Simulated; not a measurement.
# The first electron to leave Pa⁵⁺

Pa⁵⁺ stands in [Rn]. From which sub-shell is an electron easiest to take? Each removal is a run of its own. The parent's configuration is the lowest that an earlier search found at this level.

The numbers are computed with a radial shooting solver on a logarithmic mesh, Libxc functionals (non-relativistic Kohn-Sham, PBE, spin-polarised, spherical densities, point nucleus; open shells are filled with parallel spins first), except any that are marked as measured or tabulated.

10 further runs of the same task are left out: 10 set aside as unsound or not needed.

## 1. What is computed

```
element       : protactinium (Z = 91)
charge        : +5
electrons     : 86
configuration : [Rn]
```

The outer shells:

Pa⁵⁺
```
[Xe] core
4f [↑↓][↑↓][↑↓][↑↓][↑↓][↑↓][↑↓]
5d [↑↓][↑↓][↑↓][↑↓][↑↓]
6s [↑↓]
6p [↑↓][↑↓][↑↓]
```

In the logs a row gives level, spin channel, occupation and eigenvalue; Etot, Ekin, Encl (electron-nucleus), Eh (Hartree) and Exc are energies, all in hartree; err is the last residual, it the number of iterations.

## 2. The parent, Pa⁵⁺

The parent was computed earlier with the same settings: E = -25006.585703 hartree. Its outer levels (eV):

```
level  occupation  energy (eV)
   4p           6      -996.95
   4d          10      -763.74
   4f          14      -441.51
   5s           2      -287.14
   5p           6      -239.05
   5d          10      -155.17
   6s           2      -83.339
   6p           6      -68.446
```

## 3. Remove 6p: [Hg] 6p5

Settings of this run:

```text
Z 91
configuration [Hg] 6p5
relativity non-relativistic
functional pbe,pbe
spin polarised
nucleus point
```

The log of the run:

```text
1s      1   1.0000       -3611.17429931
2s      1   1.0000        -626.84288054
2p      1   3.0000        -606.27767753
3s      1   1.0000        -159.23149425
3p      1   3.0000        -149.20686088
3d      1   5.0000        -130.48267183
4s      1   1.0000         -41.79140612
4p      1   3.0000         -37.18913986
4d      1   5.0000         -28.61889674
4f      1   7.0000         -16.77718272
5s      1   1.0000         -11.09309780
5p      1   3.0000          -9.32434738
5d      1   5.0000          -6.23852869
6s      1   1.0000          -3.55078016
6p      1   3.0000          -2.98782928
1s      2   1.0000       -3611.17263157
2s      2   1.0000        -626.84211673
2p      2   3.0000        -606.27631072
3s      2   1.0000        -159.23051863
3p      2   3.0000        -149.20563721
3d      2   5.0000        -130.48149448
4s      2   1.0000         -41.78960607
4p      2   3.0000         -37.18719534
4d      2   5.0000         -28.61686995
4f      2   7.0000         -16.77514506
5s      2   1.0000         -11.08862167
5p      2   3.0000          -9.31969590
5d      2   5.0000          -6.23232111
6s      2   1.0000          -3.51798898
6p      2   2.0000          -2.95433596
Etot -25003.851558281433
Ekin 24998.911797778022
Encl -59091.9763811508
Eh 9514.050628911227
Exc -424.83760381988253
err 9.31543447089266e-09
it 14
```

E − E(parent) = 74.400 eV.

## 4. Remove 6s: [Xe] 4f14 5d10 6s1 6p6

Settings of this run:

```text
Z 91
configuration [Xe] 4f14 5d10 6s1 6p6
relativity non-relativistic
functional pbe,pbe
spin polarised
nucleus point
```

The log of the run:

```text
1s      1   1.0000       -3611.20678958
2s      1   1.0000        -626.87624400
2p      1   3.0000        -606.31034295
3s      1   1.0000        -159.26588589
3p      1   3.0000        -149.24108037
3d      1   5.0000        -130.51682163
4s      1   1.0000         -41.82590675
4p      1   3.0000         -37.22358962
4d      1   5.0000         -28.65333470
4f      1   7.0000         -16.81166843
5s      1   1.0000         -11.12586182
5p      1   3.0000          -9.35685860
5d      1   5.0000          -6.27017102
6s      1   1.0000          -3.56903553
6p      1   3.0000          -3.00341191
1s      2   1.0000       -3611.20470011
2s      2   1.0000        -626.87498677
2p      2   3.0000        -606.30901703
3s      2   1.0000        -159.26452445
3p      2   3.0000        -149.23967787
3d      2   5.0000        -130.51552362
4s      2   1.0000         -41.82356345
4p      2   3.0000         -37.22116954
4d      2   5.0000         -28.65085840
4f      2   7.0000         -16.80920748
5s      2   1.0000         -11.12031174
5p      2   3.0000          -9.35081235
5d      2   5.0000          -6.26157038
6s      2   0.0000          -3.53487243
6p      2   3.0000          -2.97076660
Etot -25003.28767300377
Ekin 24998.35010808563
Encl -59088.17133469585
Eh 9511.323363461664
Exc -424.7898098552147
err 7.317566514269699e-09
it 14
```

E − E(parent) = 89.744 eV.

## 5. Remove 5d: [Xe] 4f14 5d9 6s2 6p6

Settings of this run:

```text
Z 91
configuration [Xe] 4f14 5d9 6s2 6p6
relativity non-relativistic
functional pbe,pbe
spin polarised
nucleus point
```

The log of the run:

```text
1s      1   1.0000       -3611.53970411
2s      1   1.0000        -627.22489571
2p      1   3.0000        -606.65884565
3s      1   1.0000        -159.59512035
3p      1   3.0000        -149.57121263
3d      1   5.0000        -130.85204498
4s      1   1.0000         -42.13721709
4p      1   3.0000         -37.53517200
4d      1   5.0000         -28.96611029
4f      1   7.0000         -17.12480183
5s      1   1.0000         -11.38329830
5p      1   3.0000          -9.60518672
5d      1   5.0000          -6.49393764
6s      1   1.0000          -3.63270072
6p      1   3.0000          -3.05392963
1s      2   1.0000       -3611.53949758
2s      2   1.0000        -627.21622008
2p      2   3.0000        -606.65210116
3s      2   1.0000        -159.59125982
3p      2   3.0000        -149.56743733
3d      2   5.0000        -130.84617618
4s      2   1.0000         -42.13151122
4p      2   3.0000         -37.52890188
4d      2   5.0000         -28.95836783
4f      2   7.0000         -17.11651910
5s      2   1.0000         -11.34509837
5p      2   3.0000          -9.56673234
5d      2   4.0000          -6.45651750
6s      2   1.0000          -3.62434098
6p      2   3.0000          -3.04784176
Etot -25000.508204564114
Ekin 24995.577948328504
Encl -59059.283601771305
Eh 9487.488724345985
Exc -424.2912754673013
err 6.371981616502368e-09
it 14
```

E − E(parent) = 165.38 eV.

## 6. Remove 5p: [Kr] 4d10 4f14 5s2 5p5 5d10 6s2 6p6

Settings of this run:

```text
Z 91
configuration [Kr] 4d10 4f14 5s2 5p5 5d10 6s2 6p6
relativity non-relativistic
functional pbe,pbe
spin polarised
nucleus point
```

The log of the run:

```text
1s      1   1.0000       -3611.64921776
2s      1   1.0000        -627.28713024
2p      1   3.0000        -606.72697562
3s      1   1.0000        -159.66015955
3p      1   3.0000        -149.63721620
3d      1   5.0000        -130.91453150
4s      1   1.0000         -42.20188258
4p      1   3.0000         -37.59988158
4d      1   5.0000         -29.02970513
4f      1   7.0000         -17.18829174
5s      1   1.0000         -11.42145277
5p      1   3.0000          -9.64060177
5d      1   5.0000          -6.52278732
6s      1   1.0000          -3.63727467
6p      1   3.0000          -3.05766575
1s      2   1.0000       -3611.64108974
2s      2   1.0000        -627.28293687
2p      2   3.0000        -606.71995425
3s      2   1.0000        -159.65521860
3p      2   3.0000        -149.63105442
3d      2   5.0000        -130.90846884
4s      2   1.0000         -42.19314519
4p      2   3.0000         -37.59042532
4d      2   5.0000         -29.01970782
4f      2   7.0000         -17.17784343
5s      2   1.0000         -11.37773033
5p      2   2.0000          -9.59792129
5d      2   5.0000          -6.48422389
6s      2   1.0000          -3.63125980
6p      2   3.0000          -3.05293882
Etot -24997.396243697724
Ekin 24992.46693150798
Encl -59048.69155948507
Eh 9482.997154141125
Exc -424.16876986175566
err 5.7156541197872905e-09
it 14
```

E − E(parent) = 250.06 eV.

## 7. What came out

```
     case                  final configuration  Δ-SCF (eV)  −ε of the level emptied (eV)
remove 6p                             [Hg] 6p5      74.400                        68.446
remove 6s               [Xe] 4f14 5d10 6s1 6p6      89.744                        83.339
remove 5d                [Xe] 4f14 5d9 6s2 6p6      165.38                        155.17
remove 5p  [Kr] 4d10 4f14 5s2 5p5 5d10 6s2 6p6      250.06                        239.05
```

The 6p electron leaves first, at 74.400 eV; the next cheapest, 6s, costs 89.744 eV. 6p is also the highest occupied level of the parent. NIST lists 72 eV (theoretical), between the same two configurations. Relativity is left out here, which matters for elements this heavy. Open shells are spherical and high-spin; term and fine-structure splittings are not resolved.

Run times: 5 timed runs behind this took 0.17 s of wall time each, on one thread (processor not recorded).
